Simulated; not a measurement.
# TiH+ (singlet): one geometry, many settings, part 2 of 2

Gaussian basis; the settings change from run to run.

**4. CCSDT/def2-SVPD**

in.yaml reads:

```yaml
crystal:
  periodic: [false, false, false]
  atoms:
    - {symbol: Ti, position_ang: [0.000000, 0.000000, 0.000000]}
    - {symbol: H, position_ang: [0.000000, 0.000000, 1.696000]}
basis:
  gaussian: {orbitals: def2-SVPD}
total_charge: 1
magnetization: {spin_polarized: true, initial_magnetization: 0}
hamiltonian: {xc: {name: PBE}}
correlation: {method: ccsdt, electrons: outside_noble_gas}
accuracy: high
```

Run with:

```
> dft run in.yaml --threads 1 --pin off --events-out ev --progress --plain --max-ram 2393MiB
```

What it wrote:

```text
Functional definition: PBE
  name "PBE"
  cite "Perdew, Burke & Ernzerhof, Phys. Rev. Lett. 77, 3865 (1996) doi:10.1103/PhysRevLett.77.3865"
  parent pbe
  parameter kappa = 0.804
  parameter beta = 0.06672455060314922
  exchange = pbe_x(kappa = kappa, mu = beta*pi^2/3)
  correlation = pbe_c(beta = beta)
810 factors; integrals over basis functions are off by at most 4.3e-9 eV
mean field evaluation 1: about -23104.5879 eV, gradient 2.9e1 eV
mean field evaluation 2: about -23104.5866 eV, gradient 2.9e1 eV
mean field evaluation 4: about -23100.5642 eV, gradient 3.6e1 eV
mean field evaluation 8: about -23110.3312 eV, gradient 5.9e0 eV
mean field evaluation 16: about -23110.4847 eV, gradient 1.3e-1 eV
mean field evaluation 32: about -23111.5717 eV, gradient 1.4e-6 eV
mean field evaluation 64: about -23111.5157 eV, gradient 1.5e0 eV
mean field evaluation 96: about -23111.2181 eV, gradient 5.9e-5 eV
mean field evaluation 128: about -23111.2053 eV, gradient 1.6e-2 eV
mean field evaluation 160: about -23111.5696 eV, gradient 6.0e-2 eV
mean field evaluation 192: about -23111.5717 eV, gradient 2.3e-2 eV
mean field -23111.57173827 eV, -849.3345957955 hartree, gradient 7.1e-8 eV, S^2 1.000921; 6 other end points of the search recorded, 0 dependent functions left out
9 core orbitals not correlated: weight in the atoms' cores, before any rotation towards them, 1.000 or more for the frozen orbitals, at most 0.000 for the correlated occupied ones
reference -23090.89737727 eV, -848.5748270423 hartree; 2, 2 occupied and 31, 31 virtual orbitals, 810 factors
second order -1.37074191 eV of doubles, -0.33890342 eV of singles
cycle   1  -1.83893579 eV  change   -1.5e-1 eV  update   5.2e-2
cycle   2  -1.95301876 eV  change   -1.1e-1 eV  update   3.2e-2
cycle   3  -2.04353098 eV  change   -9.1e-2 eV  update   2.5e-2
cycle   4  -2.09632149 eV  change   -5.3e-2 eV  update   2.1e-2
cycle   5  -2.15272768 eV  change   -5.6e-2 eV  update   2.0e-2
cycle   6  -2.27193676 eV  change   -1.2e-1 eV  update   1.9e-2
cycle   7  -2.41412976 eV  change   -1.4e-1 eV  update   1.6e-2
cycle   8  -2.49584131 eV  change   -8.2e-2 eV  update   1.1e-2
cycle   9  -2.51413964 eV  change   -1.8e-2 eV  update   8.8e-3
cycle  10  -2.54803674 eV  change   -3.4e-2 eV  update   7.4e-3
cycle  11  -2.54679499 eV  change    1.2e-3 eV  update   6.1e-3
cycle  12  -2.58011053 eV  change   -3.3e-2 eV  update   5.4e-3
cycle  13  -2.54072172 eV  change    3.9e-2 eV  update   4.6e-3
cycle  14  -2.56957476 eV  change   -2.9e-2 eV  update   4.8e-3
cycle  15  -2.59418006 eV  change   -2.5e-2 eV  update   3.7e-3
cycle  16  -2.60423741 eV  change   -1.0e-2 eV  update   3.0e-3
cycle  17  -2.60186449 eV  change    2.4e-3 eV  update   2.8e-3
cycle  18  -2.60438185 eV  change   -2.5e-3 eV  update   2.6e-3
cycle  19  -2.60329571 eV  change    1.1e-3 eV  update   2.5e-3
cycle  20  -2.60347853 eV  change   -1.8e-4 eV  update   2.4e-3
cycle  21  -2.60573048 eV  change   -2.3e-3 eV  update   2.4e-3
cycle  22  -2.60788108 eV  change   -2.2e-3 eV  update   2.3e-3
cycle  23  -2.61023465 eV  change   -2.4e-3 eV  update   2.2e-3
cycle  24  -2.61203250 eV  change   -1.8e-3 eV  update   2.1e-3
cycle  25  -2.61283533 eV  change   -8.0e-4 eV  update   2.0e-3
cycle  26  -2.61353741 eV  change   -7.0e-4 eV  update   1.9e-3
cycle  27  -2.61417509 eV  change   -6.4e-4 eV  update   1.8e-3
cycle  28  -2.61803986 eV  change   -3.9e-3 eV  update   1.7e-3
cycle  29  -2.62190928 eV  change   -3.9e-3 eV  update   1.6e-3
cycle  30  -2.62411212 eV  change   -2.2e-3 eV  update   1.5e-3
cycle  31  -2.62498870 eV  change   -8.8e-4 eV  update   1.5e-3
cycle  32  -2.62603561 eV  change   -1.0e-3 eV  update   1.4e-3
cycle  33  -2.62623590 eV  change   -2.0e-4 eV  update   1.4e-3
cycle  34  -2.62629335 eV  change   -5.7e-5 eV  update   1.3e-3
cycle  35  -2.62700762 eV  change   -7.1e-4 eV  update   1.2e-3
cycle  36  -2.62820642 eV  change   -1.2e-3 eV  update   1.2e-3
cycle  37  -2.63160696 eV  change   -3.4e-3 eV  update   1.0e-3
cycle  38  -2.63408736 eV  change   -2.5e-3 eV  update   7.8e-4
cycle  39  -2.63552438 eV  change   -1.4e-3 eV  update   6.6e-4
cycle  40  -2.63712443 eV  change   -1.6e-3 eV  update   5.9e-4
cycle  41  -2.63750945 eV  change   -3.9e-4 eV  update   5.3e-4
cycle  42  -2.63755623 eV  change   -4.7e-5 eV  update   5.0e-4
cycle  43  -2.63717820 eV  change    3.8e-4 eV  update   4.7e-4
cycle  44  -2.63662079 eV  change    5.6e-4 eV  update   4.1e-4
cycle  45  -2.63654444 eV  change    7.6e-5 eV  update   3.7e-4
cycle  46  -2.63635997 eV  change    1.8e-4 eV  update   3.5e-4
cycle  47  -2.63635635 eV  change    3.6e-6 eV  update   3.2e-4
cycle  48  -2.63653019 eV  change   -1.7e-4 eV  update   3.0e-4
cycle  49  -2.63670520 eV  change   -1.8e-4 eV  update   2.6e-4
cycle  50  -2.63705216 eV  change   -3.5e-4 eV  update   2.1e-4
cycle  51  -2.63704875 eV  change    3.4e-6 eV  update   1.7e-4
cycle  52  -2.63701369 eV  change    3.5e-5 eV  update   1.2e-4
cycle  53  -2.63689350 eV  change    1.2e-4 eV  update   8.4e-5
cycle  54  -2.63680040 eV  change    9.3e-5 eV  update   6.6e-5
cycle  55  -2.63679565 eV  change    4.7e-6 eV  update   4.8e-5
cycle  56  -2.63677191 eV  change    2.4e-5 eV  update   3.6e-5
cycle  57  -2.63675335 eV  change    1.9e-5 eV  update   3.1e-5
cycle  58  -2.63673026 eV  change    2.3e-5 eV  update   2.4e-5
cycle  59  -2.63672224 eV  change    8.0e-6 eV  update   2.0e-5
cycle  60  -2.63673497 eV  change   -1.3e-5 eV  update   1.7e-5
cycle  61  -2.63673130 eV  change    3.7e-6 eV  update   1.5e-5
cycle  62  -2.63673672 eV  change   -5.4e-6 eV  update   1.3e-5
cycle  63  -2.63673813 eV  change   -1.4e-6 eV  update   1.2e-5
cycle  64  -2.63674963 eV  change   -1.2e-5 eV  update   1.1e-5
cycle  65  -2.63677048 eV  change   -2.1e-5 eV  update   1.0e-5
cycle  66  -2.63677764 eV  change   -7.2e-6 eV  update   8.6e-6
cycle  67  -2.63678553 eV  change   -7.9e-6 eV  update   7.8e-6
cycle  68  -2.63679617 eV  change   -1.1e-5 eV  update   7.1e-6
cycle  69  -2.63680811 eV  change   -1.2e-5 eV  update   6.1e-6
cycle  70  -2.63682130 eV  change   -1.3e-5 eV  update   5.2e-6
cycle  71  -2.63682573 eV  change   -4.4e-6 eV  update   4.3e-6
cycle  72  -2.63683330 eV  change   -7.6e-6 eV  update   3.4e-6
cycle  73  -2.63683482 eV  change   -1.5e-6 eV  update   2.6e-6
cycle  74  -2.63683822 eV  change   -3.4e-6 eV  update   2.1e-6
cycle  75  -2.63683821 eV  change    8.1e-9 eV  update   1.7e-6
cycle  76  -2.63683836 eV  change   -1.5e-7 eV  update   1.6e-6
cycle  77  -2.63683936 eV  change   -1.0e-6 eV  update   1.4e-6
cycle  78  -2.63684033 eV  change   -9.7e-7 eV  update   1.4e-6
cycle  79  -2.63684110 eV  change   -7.7e-7 eV  update   1.3e-6
cycle  80  -2.63684228 eV  change   -1.2e-6 eV  update   1.2e-6
cycle  81  -2.63684364 eV  change   -1.4e-6 eV  update   1.1e-6
cycle  82  -2.63684481 eV  change   -1.2e-6 eV  update   9.9e-7
cycle  83  -2.63684474 eV  change    7.6e-8 eV  update   8.9e-7
cycle  84  -2.63684464 eV  change    9.3e-8 eV  update   8.1e-7
cycle  85  -2.63684439 eV  change    2.5e-7 eV  update   7.7e-7
cycle  86  -2.63684455 eV  change   -1.6e-7 eV  update   7.1e-7
cycle  87  -2.63684505 eV  change   -4.9e-7 eV  update   6.7e-7
cycle  88  -2.63684507 eV  change   -2.6e-8 eV  update   6.3e-7
cycle  89  -2.63684524 eV  change   -1.7e-7 eV  update   5.9e-7
cycle  90  -2.63684569 eV  change   -4.5e-7 eV  update   5.5e-7
cycle  91  -2.63684630 eV  change   -6.0e-7 eV  update   5.2e-7
cycle  92  -2.63684708 eV  change   -7.9e-7 eV  update   5.0e-7
cycle  93  -2.63684738 eV  change   -2.9e-7 eV  update   4.5e-7
cycle  94  -2.63684777 eV  change   -4.0e-7 eV  update   4.0e-7
cycle  95  -2.63684806 eV  change   -2.9e-7 eV  update   3.6e-7
cycle  96  -2.63684836 eV  change   -3.0e-7 eV  update   3.2e-7
cycle  97  -2.63684852 eV  change   -1.6e-7 eV  update   2.8e-7
cycle  98  -2.63684859 eV  change   -6.3e-8 eV  update   2.5e-7
cycle  99  -2.63684882 eV  change   -2.4e-7 eV  update   2.1e-7
cycle 100  -2.63684903 eV  change   -2.1e-7 eV  update   1.7e-7
cycle 101  -2.63684911 eV  change   -7.8e-8 eV  update   1.3e-7
cycle 102  -2.63684915 eV  change   -4.0e-8 eV  update   1.0e-7
cycle 103  -2.63684919 eV  change   -3.7e-8 eV  update   8.2e-8
cycle 104  -2.63684924 eV  change   -4.6e-8 eV  update   7.2e-8
cycle 105  -2.63684928 eV  change   -4.7e-8 eV  update   6.7e-8
cycle 106  -2.63684931 eV  change   -2.3e-8 eV  update   6.5e-8
cycle 107  -2.63684933 eV  change   -2.1e-8 eV  update   6.2e-8
cycle 108  -2.63684935 eV  change   -2.6e-8 eV  update   6.0e-8
cycle 109  -2.63684939 eV  change   -3.8e-8 eV  update   5.9e-8
cycle 110  -2.63684942 eV  change   -2.8e-8 eV  update   5.7e-8
cycle 111  -2.63684941 eV  change    9.9e-9 eV  update   5.5e-8
cycle 112  -2.63684940 eV  change    1.3e-8 eV  update   5.2e-8
cycle 113  -2.63684939 eV  change    6.7e-9 eV  update   4.9e-8
cycle 114  -2.63684938 eV  change    1.3e-8 eV  update   4.6e-8
cycle 115  -2.63684934 eV  change    4.0e-8 eV  update   4.4e-8
cycle 116  -2.63684922 eV  change    1.1e-7 eV  update   4.0e-8
cycle 117  -2.63684911 eV  change    1.1e-7 eV  update   3.5e-8
cycle 118  -2.63684904 eV  change    6.9e-8 eV  update   2.9e-8
cycle 119  -2.63684900 eV  change    4.2e-8 eV  update   2.5e-8
cycle 120  -2.63684897 eV  change    3.2e-8 eV  update   2.2e-8
cycle 121  -2.63684891 eV  change    5.9e-8 eV  update   2.0e-8
cycle 122  -2.63684888 eV  change    2.8e-8 eV  update   1.7e-8
cycle 123  -2.63684887 eV  change    1.4e-8 eV  update   1.5e-8
cycle 124  -2.63684885 eV  change    1.7e-8 eV  update   1.3e-8
cycle 125  -2.63684884 eV  change    1.3e-8 eV  update   1.2e-8
cycle 126  -2.63684882 eV  change    1.6e-8 eV  update   1.2e-8
cycle 127  -2.63684882 eV  change  -1.6e-10 eV  update   1.1e-8
cycle 128  -2.63684882 eV  change   -3.2e-9 eV  update   9.9e-9
cycle 129  -2.63684882 eV  change    4.9e-9 eV  update   8.7e-9
cycle 130  -2.63684881 eV  change    6.3e-9 eV  update   7.7e-9
cycle 131  -2.63684881 eV  change    2.8e-9 eV  update   6.7e-9
cycle 132  -2.63684882 eV  change   -8.1e-9 eV  update   6.0e-9
cycle 133  -2.63684883 eV  change   -9.2e-9 eV  update   5.2e-9
cycle 134  -2.63684883 eV  change   3.5e-10 eV  update   4.2e-9
cycle 135  -2.63684883 eV  change   -1.4e-9 eV  update   3.4e-9
cycle 136  -2.63684883 eV  change    2.8e-9 eV  update   3.0e-9
cycle 137  -2.63684883 eV  change  -7.4e-10 eV  update   2.8e-9
cycle 138  -2.63684883 eV  change   8.2e-10 eV  update   2.4e-9
cycle 139  -2.63684882 eV  change   9.1e-10 eV  update   1.9e-9
cycle 140  -2.63684882 eV  change  -1.4e-10 eV  update   1.5e-9
cycle 141  -2.63684882 eV  change   2.5e-11 eV  update   1.3e-9
cycle 142  -2.63684882 eV  change   4.0e-11 eV  update   1.2e-9
cycle 143  -2.63684882 eV  change   4.7e-10 eV  update   1.1e-9
cycle 144  -2.63684882 eV  change   2.1e-10 eV  update   1.0e-9
cycle 145  -2.63684882 eV  change  -5.3e-10 eV  update  9.1e-10
cycle 146  -2.63684882 eV  change  -7.3e-12 eV  update  8.2e-10
cycle 147  -2.63684882 eV  change  -3.8e-10 eV  update  7.8e-10
cycle 148  -2.63684882 eV  change  -1.5e-10 eV  update  7.4e-10
cycle 149  -2.63684882 eV  change  -1.4e-10 eV  update  6.9e-10
cycle 150  -2.63684882 eV  change  -9.8e-11 eV  update  6.7e-10
cycle 151  -2.63684882 eV  change   1.1e-10 eV  update  6.5e-10
cycle 152  -2.63684882 eV  change   1.1e-11 eV  update  6.4e-10
cycle 153  -2.63684882 eV  change   7.5e-11 eV  update  6.4e-10
cycle 154  -2.63684882 eV  change   3.5e-11 eV  update  6.4e-10
cycle 155  -2.63684882 eV  change   4.5e-11 eV  update  6.4e-10
cycle 156  -2.63684882 eV  change   5.1e-11 eV  update  6.4e-10
cycle 157  -2.63684882 eV  change   2.1e-11 eV  update  6.4e-10
cycle 158  -2.63684882 eV  change  -3.9e-12 eV  update  6.4e-10
cycle 159  -2.63684882 eV  change  -3.7e-12 eV  update  6.4e-10
cycle 160  -2.63684882 eV  change   5.6e-12 eV  update  6.4e-10
cycle 161  -2.63684882 eV  change   5.5e-13 eV  update  6.4e-10
cycle 162  -2.63684882 eV  change   1.4e-12 eV  update  6.4e-10
cycle 163  -2.63684882 eV  change  -7.3e-12 eV  update  6.4e-10
cycle 164  -2.63684882 eV  change  -4.2e-12 eV  update  6.4e-10
cycle 165  -2.63684882 eV  change   4.2e-12 eV  update  6.4e-10
cycle 166  -2.63684882 eV  change   1.0e-11 eV  update  6.4e-10
cycle 167  -2.63684882 eV  change   2.6e-11 eV  update  6.4e-10
cycle 168  -2.63684882 eV  change   4.1e-11 eV  update  6.4e-10
cycle 169  -2.63684882 eV  change   2.7e-11 eV  update  6.4e-10
cycle 170  -2.63684882 eV  change  -6.4e-13 eV  update  6.4e-10
cycle 171  -2.63684882 eV  change  -1.4e-12 eV  update  6.4e-10
cycle 172  -2.63684882 eV  change  -1.4e-13 eV  update  6.4e-10
cycle 173  -2.63684882 eV  change   4.9e-13 eV  update  6.4e-10
cycle 174  -2.63684882 eV  change  -9.9e-14 eV  update  6.4e-10
cycle 175  -2.63684882 eV  change   3.8e-12 eV  update  6.4e-10
cycle 176  -2.63684882 eV  change  -7.8e-12 eV  update  6.4e-10
cycle 177  -2.63684882 eV  change  -8.9e-12 eV  update  6.4e-10
cycle 178  -2.63684882 eV  change   5.4e-12 eV  update  6.4e-10
cycle 179  -2.63684882 eV  change  -2.2e-11 eV  update  6.4e-10
cycle 180  -2.63684882 eV  change  -3.1e-11 eV  update  6.4e-10
cycle 181  -2.63684882 eV  change  -2.1e-11 eV  update  6.4e-10
cycle 182  -2.63684882 eV  change  -9.4e-12 eV  update  6.4e-10
cycle 183  -2.63684882 eV  change   6.0e-12 eV  update  6.4e-10
cycle 184  -2.63684882 eV  change   6.7e-12 eV  update  6.4e-10
cycle 185  -2.63684882 eV  change   2.3e-11 eV  update  6.4e-10
cycle 186  -2.63684882 eV  change   1.3e-11 eV  update  6.4e-10
cycle 187  -2.63684882 eV  change   3.4e-11 eV  update  6.4e-10
cycle 188  -2.63684882 eV  change  -6.3e-11 eV  update  6.4e-10
cycle 189  -2.63684882 eV  change  -2.3e-10 eV  update  6.3e-10
cycle 190  -2.63684883 eV  change  -3.3e-10 eV  update  6.3e-10
cycle 191  -2.63684883 eV  change  -2.6e-10 eV  update  6.3e-10
cycle 192  -2.63684883 eV  change  -2.0e-10 eV  update  6.3e-10
cycle 193  -2.63684883 eV  change  -1.1e-10 eV  update  6.2e-10
cycle 194  -2.63684883 eV  change  -2.1e-10 eV  update  6.2e-10
cycle 195  -2.63684883 eV  change  -9.6e-11 eV  update  6.1e-10
cycle 196  -2.63684883 eV  change  -1.0e-10 eV  update  6.1e-10
cycle 197  -2.63684883 eV  change  -2.8e-11 eV  update  6.1e-10
cycle 198  -2.63684883 eV  change  -1.9e-10 eV  update  6.0e-10
cycle 199  -2.63684883 eV  change  -2.2e-10 eV  update  6.0e-10
cycle 200  -2.63684883 eV  change  -1.8e-10 eV  update  6.0e-10
cycle 201  -2.63684883 eV  change  -8.3e-11 eV  update  6.0e-10
cycle 202  -2.63684883 eV  change   1.8e-13 eV  update  5.9e-10
cycle 203  -2.63684883 eV  change   4.7e-11 eV  update  5.9e-10
cycle 204  -2.63684883 eV  change   4.0e-11 eV  update  5.9e-10
cycle 205  -2.63684883 eV  change   3.8e-11 eV  update  5.9e-10
cycle 206  -2.63684883 eV  change   2.3e-11 eV  update  5.9e-10
cycle 207  -2.63684883 eV  change   2.8e-11 eV  update  5.9e-10
cycle 208  -2.63684883 eV  change   2.8e-11 eV  update  5.9e-10
cycle 209  -2.63684883 eV  change   2.5e-11 eV  update  5.9e-10
cycle 210  -2.63684883 eV  change   2.0e-11 eV  update  5.9e-10
cycle 211  -2.63684883 eV  change   1.2e-11 eV  update  5.9e-10
cycle 212  -2.63684883 eV  change   1.6e-11 eV  update  5.9e-10
cycle 213  -2.63684883 eV  change   2.7e-11 eV  update  5.9e-10
cycle 214  -2.63684883 eV  change   5.2e-11 eV  update  5.9e-10
cycle 215  -2.63684883 eV  change   6.2e-11 eV  update  5.9e-10
cycle 216  -2.63684883 eV  change   7.3e-11 eV  update  5.9e-10
cycle 217  -2.63684883 eV  change   8.3e-11 eV  update  5.9e-10
cycle 218  -2.63684883 eV  change   1.2e-10 eV  update  5.9e-10
cycle 219  -2.63684883 eV  change   1.2e-10 eV  update  5.8e-10
cycle 220  -2.63684883 eV  change   1.4e-10 eV  update  5.8e-10
cycle 221  -2.63684883 eV  change   4.8e-11 eV  update  5.8e-10
cycle 222  -2.63684883 eV  change   1.8e-11 eV  update  5.8e-10
cycle 223  -2.63684883 eV  change   7.1e-12 eV  update  5.8e-10
cycle 224  -2.63684883 eV  change  -4.4e-12 eV  update  5.8e-10
cycle 225  -2.63684883 eV  change   5.4e-12 eV  update  5.8e-10
cycle 226  -2.63684883 eV  change  -2.3e-12 eV  update  5.8e-10
cycle 227  -2.63684883 eV  change  -1.1e-11 eV  update  5.8e-10
cycle 228  -2.63684883 eV  change  -9.6e-12 eV  update  5.8e-10
cycle 229  -2.63684883 eV  change  -2.5e-11 eV  update  5.8e-10
cycle 230  -2.63684883 eV  change  -2.6e-11 eV  update  5.8e-10
cycle 231  -2.63684883 eV  change  -1.5e-11 eV  update  5.8e-10
cycle 232  -2.63684883 eV  change  -9.1e-12 eV  update  5.8e-10
cycle 233  -2.63684883 eV  change  -1.5e-11 eV  update  5.8e-10
cycle 234  -2.63684883 eV  change  -5.6e-11 eV  update  5.8e-10
cycle 235  -2.63684883 eV  change  -5.0e-11 eV  update  5.8e-10
cycle 236  -2.63684883 eV  change  -6.4e-11 eV  update  5.8e-10
cycle 237  -2.63684883 eV  change  -1.0e-10 eV  update  5.8e-10
cycle 238  -2.63684883 eV  change  -1.3e-10 eV  update  5.8e-10
cycle 239  -2.63684883 eV  change  -1.4e-10 eV  update  5.8e-10
cycle 240  -2.63684883 eV  change  -1.4e-10 eV  update  5.8e-10
cycle 241  -2.63684883 eV  change  -1.0e-10 eV  update  5.8e-10
cycle 242  -2.63684883 eV  change  -9.8e-11 eV  update  5.8e-10
cycle 243  -2.63684883 eV  change  -9.7e-11 eV  update  5.8e-10
cycle 244  -2.63684883 eV  change  -2.5e-10 eV  update  5.7e-10
cycle 245  -2.63684883 eV  change  -2.2e-10 eV  update  5.7e-10
cycle 246  -2.63684883 eV  change  -3.6e-10 eV  update  5.7e-10
cycle 247  -2.63684883 eV  change  -5.5e-10 eV  update  5.6e-10
cycle 248  -2.63684883 eV  change  -3.9e-10 eV  update  5.4e-10
cycle 249  -2.63684883 eV  change  -4.4e-10 eV  update  5.3e-10
cycle 250  -2.63684883 eV  change  -3.5e-10 eV  update  5.1e-10
cycle 251  -2.63684883 eV  change  -8.5e-11 eV  update  4.9e-10
cycle 252  -2.63684883 eV  change  -3.8e-13 eV  update  4.8e-10
cycle 253  -2.63684883 eV  change   2.1e-10 eV  update  4.6e-10
cycle 254  -2.63684883 eV  change   3.9e-10 eV  update  4.4e-10
cycle 255  -2.63684883 eV  change   1.5e-10 eV  update  4.0e-10
cycle 256  -2.63684883 eV  change   2.1e-10 eV  update  3.8e-10
cycle 257  -2.63684883 eV  change   1.6e-10 eV  update  3.6e-10
cycle 258  -2.63684883 eV  change   2.1e-10 eV  update  3.4e-10
cycle 259  -2.63684883 eV  change   2.4e-10 eV  update  3.1e-10
cycle 260  -2.63684883 eV  change   2.7e-10 eV  update  2.9e-10
cycle 261  -2.63684883 eV  change   3.0e-10 eV  update  2.7e-10
cycle 262  -2.63684883 eV  change   2.5e-10 eV  update  2.6e-10
cycle 263  -2.63684883 eV  change   3.1e-10 eV  update  2.5e-10
cycle 264  -2.63684883 eV  change   4.9e-10 eV  update  2.3e-10
cycle 265  -2.63684883 eV  change   1.9e-10 eV  update  2.1e-10
cycle 266  -2.63684883 eV  change   1.4e-10 eV  update  2.0e-10
cycle 267  -2.63684883 eV  change   6.9e-11 eV  update  1.9e-10
cycle 268  -2.63684883 eV  change   4.7e-11 eV  update  1.8e-10
cycle 269  -2.63684883 eV  change   2.4e-11 eV  update  1.7e-10
cycle 270  -2.63684883 eV  change  -5.7e-12 eV  update  1.7e-10
cycle 271  -2.63684883 eV  change  -2.4e-11 eV  update  1.7e-10
cycle 272  -2.63684883 eV  change  -1.6e-11 eV  update  1.6e-10
cycle 273  -2.63684883 eV  change  -4.1e-12 eV  update  1.6e-10
cycle 274  -2.63684883 eV  change   3.0e-12 eV  update  1.6e-10
cycle 275  -2.63684883 eV  change  -1.0e-13 eV  update  1.6e-10
cycle 276  -2.63684883 eV  change  -5.4e-12 eV  update  1.5e-10
cycle 277  -2.63684883 eV  change  -5.2e-12 eV  update  1.5e-10
cycle 278  -2.63684883 eV  change   4.5e-12 eV  update  1.4e-10
cycle 279  -2.63684883 eV  change   3.7e-11 eV  update  1.4e-10
cycle 280  -2.63684883 eV  change   6.8e-11 eV  update  1.3e-10
cycle 281  -2.63684883 eV  change   1.4e-10 eV  update  1.3e-10
cycle 282  -2.63684883 eV  change   1.4e-10 eV  update  1.2e-10
cycle 283  -2.63684883 eV  change   1.0e-10 eV  update  1.1e-10
cycle 284  -2.63684883 eV  change   7.3e-11 eV  update  1.1e-10
cycle 285  -2.63684883 eV  change   1.1e-10 eV  update  1.1e-10
cycle 286  -2.63684883 eV  change   1.5e-10 eV  update  1.0e-10
WARN: the results are in doubt because among natural orbitals full CI differs from the method by +1.204 eV
Total energy: -23093.53422610 eV, -848.6717294493 hartree
In doubt: among natural orbitals full CI differs from the method by +1.204 eV
```

Wall time 40 s (1 thread of Intel Xeon 6975P-C, shared host).

From the report: ⟨S²⟩ of the determinant 1.001 (pure singlet: 0.00); correlation -2.6368 eV; T1 0.100; largest double amplitude 0.30. The determinant of CCSDT (⟨S²⟩ 1.00) is far from a pure spin state, so its energy mixes those of several spin states; high orders of coupled cluster remove much of that, low ones don't. The orbitals are Kohn-Sham ones, so correlation energy and T1 don't compare with those on Hartree-Fock orbitals. The program marks this result as in doubt; its last lines say why.

**5. All runs side by side**

 † marks a result that the program doubts.

| level | correlated | functions | energy (eV) | time |
| --- | --- | --- | --- | --- |
| CCSD on UHF/def2-SVPD † | valence | 42 | -23097.2961 | 25 s |
| HF/6-31G* |  | 38 | -23092.7099 | 1.9 s |
| CCSDT/def2-SVPD (on PBE orbitals) † | outside noble gas | 42 | -23093.5342 | 40 s |

**6. Summary of results**

What follows sums up all 2 parts.

| quantity | value |
| --- | --- |
| runs | 3 |
| quickest | HF/6-31G*, 1.9 s |
| slowest | CCSDT/def2-SVPD (on PBE orbitals) †, 40 s |

In words: Total energies in different bases, with other cores or another treatment of relativity can't be set against each other. CCSDT/def2-SVPD (on PBE orbitals) † took 21 times as long as HF/6-31G*; the jobs differ in more than the method.
